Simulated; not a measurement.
# CH₈ClNSi₂: one molecule under many settings

Aim: run CH₈ClNSi₂ under a spread of inputs, and see what each costs and gives.

The runs use an electronic-structure code, Gaussian basis; the settings change from run to run.

### Step 1. The relaxed structure

The structure was relaxed beforehand with PBE0-D4 in a triple-zeta def2 set.

SMILES `C[Si](N)([SiH3])Cl`, 13 atoms, charge 0, spin multiplicity 1.

Atoms are counted from 1 here; the program's logs count them from 0.

Bond lengths: C1–Si2 1.859 Å, C1–H6 1.093 Å, C1–H7 1.092 Å, C1–H8 1.092 Å, Si2–N3 1.710 Å, Si2–Si4 2.339 Å, Si2–Cl5 2.092 Å, N3–H9 1.008 Å, N3–H10 1.009 Å, Si4–H11 1.487 Å, Si4–H12 1.489 Å, Si4–H13 1.489 Å. Angles: Si2–C1–H6 110.3°, Si2–C1–H7 110.5°, Si2–C1–H8 110.7°, H6–C1–H7 108.6°, H6–C1–H8 107.8°, H7–C1–H8 108.8°, C1–Si2–N3 108.6°, C1–Si2–Si4 115.4°, C1–Si2–Cl5 106.3°, N3–Si2–Si4 108.4°, N3–Si2–Cl5 113.2°, Si4–Si2–Cl5 105.1°, Si2–N3–H9 120.1°, Si2–N3–H10 119.9°, H9–N3–H10 110.7°, Si2–Si4–H11 110.4°, Si2–Si4–H12 111.0°, Si2–Si4–H13 109.4° and more.

### Step 2. r2SCAN/def2-TZVPP

This run has charge -1, multiplicity 2, atoms shaken by 0.08 Å, D3(BJ) with three-body dispersion.

File in.yaml:

```yaml
crystal:
  periodic: [false, false, false]
  atoms:
    - {symbol: C, position_ang: [-1.403177, 1.018096, -0.562857]}
    - {symbol: Si, position_ang: [0.183700, 0.335928, -0.561629]}
    - {symbol: N, position_ang: [0.144266, -1.628511, -1.090114]}
    - {symbol: Si, position_ang: [1.152130, -0.040302, 1.807803]}
    - {symbol: Cl, position_ang: [1.618619, 1.317099, -1.490936]}
    - {symbol: H, position_ang: [-1.740429, 0.833272, -1.613360]}
    - {symbol: H, position_ang: [-2.357393, 0.416641, -0.017614]}
    - {symbol: H, position_ang: [-1.450992, 1.874408, -0.155718]}
    - {symbol: H, position_ang: [0.745466, -2.060077, -1.017311]}
    - {symbol: H, position_ang: [-0.434930, -1.719665, -1.844382]}
    - {symbol: H, position_ang: [1.483026, 1.311166, 2.179122]}
    - {symbol: H, position_ang: [0.069682, -0.670930, 2.658718]}
    - {symbol: H, position_ang: [2.212056, -0.755108, 1.709549]}
basis:
  gaussian: {orbitals: def2-TZVPP}
total_charge: -1
magnetization: {spin_polarized: true, initial_magnetization: 1}
hamiltonian: {xc: {name: r2SCAN}, dispersion: d3bjatm}
```

The run is started by

```sh
$ dft run in.yaml --threads 4 --pin off --events-out ev --progress --plain --max-ram 10444MiB
```

The program printed:

```text
Functional definition: r2SCAN
  name "r2SCAN"
  cite "Furness, Kaplan, Ning, Perdew & Sun, J. Phys. Chem. Lett. 11, 8208 (2020) doi:10.1021/acs.jpclett.0c02405"
  cite "Furness, Kaplan, Ning, Perdew & Sun, J. Phys. Chem. Lett. 11, 9248 (2020) doi:10.1021/acs.jpclett.0c03077"
  parent r2scan
  parameter k0 = 0.174
  parameter k1 = 0.065
  parameter a1 = 4.9479
  exchange = r2scan_x(k0 = k0, k1 = k1, a1 = a1)
  correlation = r2scan_c
1677 factors; their error is unknown
mean field evaluation 1: about -30913.1626 eV, gradient 5.9e1 eV
mean field evaluation 2: about -30863.9089 eV, gradient 1.0e2 eV
mean field evaluation 4: about -30927.0166 eV, gradient 1.5e1 eV
mean field evaluation 8: about -30928.4533 eV, gradient 2.9e0 eV
mean field evaluation 16: about -30928.5402 eV, gradient 4.6e-2 eV
mean field evaluation 32: about -30928.4907 eV, gradient 4.3e-5 eV
mean field evaluation 64: about -30928.4115 eV, gradient 2.3e-3 eV
mean field -30928.49066743 eV, -1136.6010679439 hartree, gradient 1.2e-5 eV, S^2 0.756443; 8 other end points of the search recorded, 0 dependent functions left out
reference -30928.49068619 eV, -1136.6010686337 hartree; 34, 33 occupied and 266, 267 virtual orbitals, 1677 factors
Total energy: -30928.59382123 eV, -1136.6048587765 hartree
```

Wall time 29 s (4 threads of Intel Xeon Platinum 8488C, shared host); peak memory 1.4 GiB.

⟨S²⟩ 0.756.

### Step 3. r2SCANh/6-31G*

Options: charge +1, multiplicity 2, atoms shaken by 0.03 Å, D3(BJ) with three-body dispersion, the search for lower states set to light.

File in.yaml:

```yaml
crystal:
  periodic: [false, false, false]
  atoms:
    - {symbol: C, position_ang: [-1.491338, 0.878296, -0.531519]}
    - {symbol: Si, position_ang: [0.179926, 0.071507, -0.436201]}
    - {symbol: N, position_ang: [0.060268, -1.571257, -1.026613]}
    - {symbol: Si, position_ang: [1.080635, 0.024878, 1.670626]}
    - {symbol: Cl, position_ang: [1.567546, 1.259315, -1.510853]}
    - {symbol: H, position_ang: [-1.806024, 0.893763, -1.634326]}
    - {symbol: H, position_ang: [-2.232109, 0.355337, -0.025538]}
    - {symbol: H, position_ang: [-1.432170, 1.921621, -0.289961]}
    - {symbol: H, position_ang: [0.835727, -2.116029, -0.956887]}
    - {symbol: H, position_ang: [-0.446091, -1.706091, -1.853623]}
    - {symbol: H, position_ang: [1.362062, 1.350291, 2.193103]}
    - {symbol: H, position_ang: [0.121210, -0.678145, 2.647823]}
    - {symbol: H, position_ang: [2.291632, -0.787101, 1.692729]}
basis:
  gaussian: {orbitals: "6-31G*"}
total_charge: 1
magnetization: {spin_polarized: true, initial_magnetization: 1}
hamiltonian: {xc: {name: r2SCANh}, dispersion: d3bjatm}
scf: {lower_state_search: light}
output: {forces: true}
```

The command is unchanged.

The program printed (excerpt; [...] marks lines left out):

```text
Functional definition: r2SCANh
  name "r2SCANh"
  cite "Bursch, Neugebauer, Ehlert & Grimme, J. Chem. Phys. 156, 134105 (2022) doi:10.1063/5.0086040"
  cite "Furness, Kaplan, Ning, Perdew & Sun, J. Phys. Chem. Lett. 11, 8208 (2020) doi:10.1021/acs.jpclett.0c02405"
  cite "Furness, Kaplan, Ning, Perdew & Sun, J. Phys. Chem. Lett. 11, 9248 (2020) doi:10.1021/acs.jpclett.0c03077"
  parent r2scan
[...]
1028 factors; integrals over basis functions are off by at most 9.6e-4 eV
[...]
mean field -30922.45848807 eV, -1136.3793894415 hartree, gradient 2.1e-5 eV, S^2 0.757006; 5 other end points of the search recorded, 0 dependent functions left out
[...]
reference -30922.45849850 eV, -1136.3793898248 hartree; 33, 32 occupied and 70, 71 virtual orbitals, 1028 factors
Total energy: -30922.56995195 eV, -1136.3834856634 hartree
[...]
Atom 3 at     1.080635     0.024878     1.670626 Å, force    -0.167955    -0.983764     2.909488 eV/Å
Atom 4 at     1.567546     1.259315    -1.510853 Å, force    -0.394260    -0.759015     0.598368 eV/Å
Atom 5 at    -1.806024     0.893763    -1.634326 Å, force     0.529845    -0.196279     1.164262 eV/Å
Atom 6 at    -2.232109     0.355337    -0.025538 Å, force    -1.416331    -0.955282     1.409639 eV/Å
Atom 7 at    -1.432170     1.921621    -0.289961 Å, force    -0.142332     0.639916     0.586246 eV/Å
Atom 8 at     0.835727    -2.116029    -0.956887 Å, force     2.893303    -2.395786     0.049630 eV/Å
Atom 9 at    -0.446091    -1.706091    -1.853623 Å, force    -1.469106    -0.843173    -1.302080 eV/Å
Atom 10 at     1.362062     1.350291     2.193103 Å, force    -0.030072     0.706489    -0.257332 eV/Å
Atom 11 at     0.121210    -0.678145     2.647823 Å, force     0.204967     0.427446    -0.920071 eV/Å
Atom 12 at     2.291632    -0.787101     1.692729 Å, force     0.466722    -0.265904    -0.505715 eV/Å
Dipole moment:    -0.362640    -0.529319    -0.040874 e Å
```

Wall time 8.5 s (4 threads of Intel Xeon Platinum 8488C, shared host).

Largest force 3.757 eV/Å, ⟨S²⟩ 0.757.

### Step 4. B97M-V/6-31++G**

Options: charge -1, multiplicity 2, finite nuclei, a point charge of 2.00 e beside it, the search for lower states set to full.

File in.yaml:

```yaml
crystal:
  periodic: [false, false, false]
  atoms:
    - {symbol: C, position_ang: [-1.484471, 0.890023, -0.597805]}
    - {symbol: Si, position_ang: [0.180637, 0.078463, -0.438615]}
    - {symbol: N, position_ang: [0.068613, -1.519972, -1.035257]}
    - {symbol: Si, position_ang: [1.052216, -0.002097, 1.729942]}
    - {symbol: Cl, position_ang: [1.518717, 1.269794, -1.519231]}
    - {symbol: H, position_ang: [-1.805363, 0.895890, -1.643085]}
    - {symbol: H, position_ang: [-2.230175, 0.353543, -0.006706]}
    - {symbol: H, position_ang: [-1.442629, 1.925738, -0.255777]}
    - {symbol: H, position_ang: [0.851801, -2.148146, -0.948078]}
    - {symbol: H, position_ang: [-0.443329, -1.704147, -1.884656]}
    - {symbol: H, position_ang: [1.361723, 1.368716, 2.215863]}
    - {symbol: H, position_ang: [0.086581, -0.636883, 2.668972]}
    - {symbol: H, position_ang: [2.306078, -0.805523, 1.729232]}
basis:
  gaussian: {orbitals: "6-31++G**", nuclear_model: gaussian, point_charges: [{charge: 2.00, position_ang: [5.306, -0.529, 0.956]}]}
total_charge: -1
magnetization: {spin_polarized: true, initial_magnetization: 1}
hamiltonian: {xc: {name: B97M-V}}
scf: {lower_state_search: full}
output: {forces: true}
```

Same command.

The program printed (excerpt; [...] marks lines left out):

```text
Functional definition: B97M-V
  name "B97M-V"
  cite "Mardirossian & Head-Gordon, J. Chem. Phys. 142, 074111 (2015) doi:10.1063/1.4907719"
  cite "Becke, J. Chem. Phys. 107, 8554 (1997) doi:10.1063/1.475007"
  cite "Vydrov & Van Voorhis, J. Chem. Phys. 133, 244103 (2010) doi:10.1063/1.3521275"
  # Of w^i u^j: cxij and so on, Table III.
[...]
  gx(w, u) = cx00 + cx01*u + cx02*u^2 + (cx10 + cx11*u)*w
  gss(w, u) = css00 + css02*u^2 + css10*w + (css32*w^3 + css42*w^4)*u^2
  gos(w, u) = cos00 + cos01*u + cos03*u^3 + cos10*w + cos32*w^3*u^2
[...]
      + integral(e_c_pw_mod_opposite_spin*gos(b97_w_opposite, b97_u_opposite)) + vv10(b, c)
1602 factors; their error is unknown
[...]
mean field -30942.33836079 eV, -1137.1099612889 hartree, gradient 6.1e-6 eV, S^2 0.750743; 11 other end points of the search recorded, 0 dependent functions left out
[...]
Atom 3 at     1.052216    -0.002097     1.729942 Å, force     0.390504     0.097924     0.226479 eV/Å
Atom 4 at     1.518717     1.269794    -1.519231 Å, force     0.345956     0.158556     0.028816 eV/Å
Atom 5 at    -1.805363     0.895890    -1.643085 Å, force     0.048878    -0.011062     0.073088 eV/Å
Atom 6 at    -2.230175     0.353543    -0.006706 Å, force     0.075345     0.050266    -0.033714 eV/Å
Atom 7 at    -1.442629     1.925738    -0.255777 Å, force    -0.063383    -0.067245    -0.046366 eV/Å
Atom 8 at     0.851801    -2.148146    -0.948078 Å, force     0.010951     0.000470    -0.043096 eV/Å
Atom 9 at    -0.443329    -1.704147    -1.884656 Å, force    -0.042866    -0.065873     0.057801 eV/Å
Atom 10 at     1.361723     1.368716     2.215863 Å, force     0.409825    -0.009444    -0.268914 eV/Å
Atom 11 at     0.086581    -0.636883     2.668972 Å, force     0.861549    -0.489471    -0.270227 eV/Å
Atom 12 at     2.306078    -0.805523     1.729232 Å, force     2.355096     0.889124    -1.401235 eV/Å
Dipole moment:    -4.621777     0.798430    -1.906101 e Å
```

Run time: 36 s. Hardware: 4 threads of Intel Xeon Platinum 8488C, shared host; peak memory 0.77 GiB.

Largest force 2.881 eV/Å, ⟨S²⟩ 0.751.

### Step 5. revPBE/6-31G

This run has multiplicity 3.

Changes to in.yaml since step 4:

```diff
@@ -17,7 +17,5 @@
 basis:
-  gaussian: {orbitals: "6-31++G**", nuclear_model: gaussian, point_charges: [{charge: 2.00, position_ang: [5.306, -0.529, 0.956]}]}
-total_charge: -1
-magnetization: {spin_polarized: true, initial_magnetization: 1}
-hamiltonian: {xc: {name: B97M-V}}
-scf: {lower_state_search: full}
+  gaussian: {orbitals: 6-31G}
+magnetization: {spin_polarized: true, initial_magnetization: 2}
+hamiltonian: {xc: {name: revPBE}}
 output: {forces: true}
```

Same command.

The program printed (excerpt; [...] marks lines left out):

```text
Functional definition: revPBE
  name "revPBE"
  cite "Zhang & Yang, Phys. Rev. Lett. 80, 890 (1998) doi:10.1103/PhysRevLett.80.890"
  cite "Perdew, Burke & Ernzerhof, Phys. Rev. Lett. 77, 3865 (1996) doi:10.1103/PhysRevLett.77.3865"
[...]
935 factors; integrals over basis functions are off by at most 2.1e-4 eV
[...]
mean field -30920.83379261 eV, -1136.3196829845 hartree, gradient 8.5e-7 eV, S^2 2.002033; 8 other end points of the search recorded, 0 dependent functions left out
[...]
reference -30920.83384741 eV, -1136.3196849984 hartree; 34, 32 occupied and 39, 41 virtual orbitals, 935 factors
Total energy: -30920.83384741 eV, -1136.3196849984 hartree
Atom 0 at    -1.484471     0.890023    -0.597805 Å, force    -0.701637     0.327357    -0.183149 eV/Å
Atom 1 at     0.180637     0.078463    -0.438615 Å, force    -0.173925     0.311382     2.701760 eV/Å
[...]
Atom 3 at     1.052216    -0.002097     1.729942 Å, force    -0.959506     0.534713     0.798283 eV/Å
Atom 4 at     1.518717     1.269794    -1.519231 Å, force     2.627617     3.000003    -2.329567 eV/Å
Atom 5 at    -1.805363     0.895890    -1.643085 Å, force    -0.208395     0.076619    -0.496908 eV/Å
Atom 6 at    -2.230175     0.353543    -0.006706 Å, force    -0.188348    -0.130379     0.201130 eV/Å
Atom 7 at    -1.442629     1.925738    -0.255777 Å, force    -0.032427     0.276716     0.150021 eV/Å
Atom 8 at     0.851801    -2.148146    -0.948078 Å, force     0.744629    -0.349605     0.176779 eV/Å
Atom 9 at    -0.443329    -1.704147    -1.884656 Å, force    -1.535736    -0.869114    -0.743663 eV/Å
Atom 10 at     1.361723     1.368716     2.215863 Å, force     0.343622     0.577506     0.113468 eV/Å
Atom 11 at     0.086581    -0.636883     2.668972 Å, force    -0.231532    -0.643026     0.727950 eV/Å
Atom 12 at     2.306078    -0.805523     1.729232 Å, force     0.647982    -0.466521     0.034403 eV/Å
Dipole moment:    -0.467347    -0.424228    -0.272990 e Å
```

It took 4.9 s on 4 threads of Intel Xeon Platinum 8488C, shared host.

Largest force 4.619 eV/Å, dipole 3.30 D, ⟨S²⟩ 2.002.

### Step 6. RPBE/cc-pVTZ-DK

Options: a grid of angular degree 11, D3(BJ) dispersion.

Changes to in.yaml since step 5:

```diff
@@ -17,5 +17,4 @@
 basis:
-  gaussian: {orbitals: 6-31G}
-magnetization: {spin_polarized: true, initial_magnetization: 2}
-hamiltonian: {xc: {name: revPBE}}
+  gaussian: {orbitals: cc-pVTZ-DK, final_grid: {core_spheres: 5, valence_spheres: 4, degree: 11}}
+hamiltonian: {xc: {name: RPBE}, dispersion: d3bj}
 output: {forces: true}
```

Launched as before.

The program printed (excerpt; [...] marks lines left out):

```text
Functional definition: RPBE
  name "RPBE"
  cite "Hammer, Hansen & Nørskov, Phys. Rev. B 59, 7413 (1999) doi:10.1103/PhysRevB.59.7413"
  cite "Perdew, Burke & Ernzerhof, Phys. Rev. Lett. 77, 3865 (1996) doi:10.1103/PhysRevLett.77.3865"
[...]
1639 factors; their error is unknown
[...]
mean field -31010.60835653 eV, -1139.6188373571 hartree, gradient 6.9e-5 eV, S^2 0.000000; 0 other end points of the search recorded, 0 dependent functions left out
[...]
reference -31010.60838808 eV, -1139.6188385167 hartree; 33, 33 occupied and 241, 241 virtual orbitals, 1639 factors
Total energy: -31012.55932010 eV, -1139.6905339459 hartree
Relativity: scalar
Atom 0 at    -1.484471     0.890023    -0.597805 Å, force    -0.054359    -0.060571    -0.069042 eV/Å
Atom 1 at     0.180637     0.078463    -0.438615 Å, force    -0.002477     0.210574     0.562210 eV/Å
[...]
Atom 3 at     1.052216    -0.002097     1.729942 Å, force    -0.132048     0.012340    -0.406119 eV/Å
Atom 4 at     1.518717     1.269794    -1.519231 Å, force     0.296549     0.334353    -0.169738 eV/Å
Atom 5 at    -1.805363     0.895890    -1.643085 Å, force    -0.020239    -0.044883    -0.190401 eV/Å
Atom 6 at    -2.230175     0.353543    -0.006706 Å, force    -0.197928    -0.064131     0.147993 eV/Å
Atom 7 at    -1.442629     1.925738    -0.255777 Å, force     0.038619     0.253428     0.045572 eV/Å
Atom 8 at     0.851801    -2.148146    -0.948078 Å, force     0.195693    -0.173445    -0.031168 eV/Å
Atom 9 at    -0.443329    -1.704147    -1.884656 Å, force    -0.163225     0.044152    -0.266880 eV/Å
Atom 10 at     1.361723     1.368716     2.215863 Å, force     0.054927     0.198822     0.079189 eV/Å
Atom 11 at     0.086581    -0.636883     2.668972 Å, force    -0.115063    -0.086844     0.178662 eV/Å
Atom 12 at     2.306078    -0.805523     1.729232 Å, force     0.176932    -0.118180     0.005328 eV/Å
Dipole moment:    -0.299965    -0.309058    -0.087841 e Å
```

It took 1.8 s on 4 threads of Intel Xeon Platinum 8488C, shared host.

Largest force 0.600 eV/Å, dipole 2.11 D.

(Continued in part 2 of 2.)
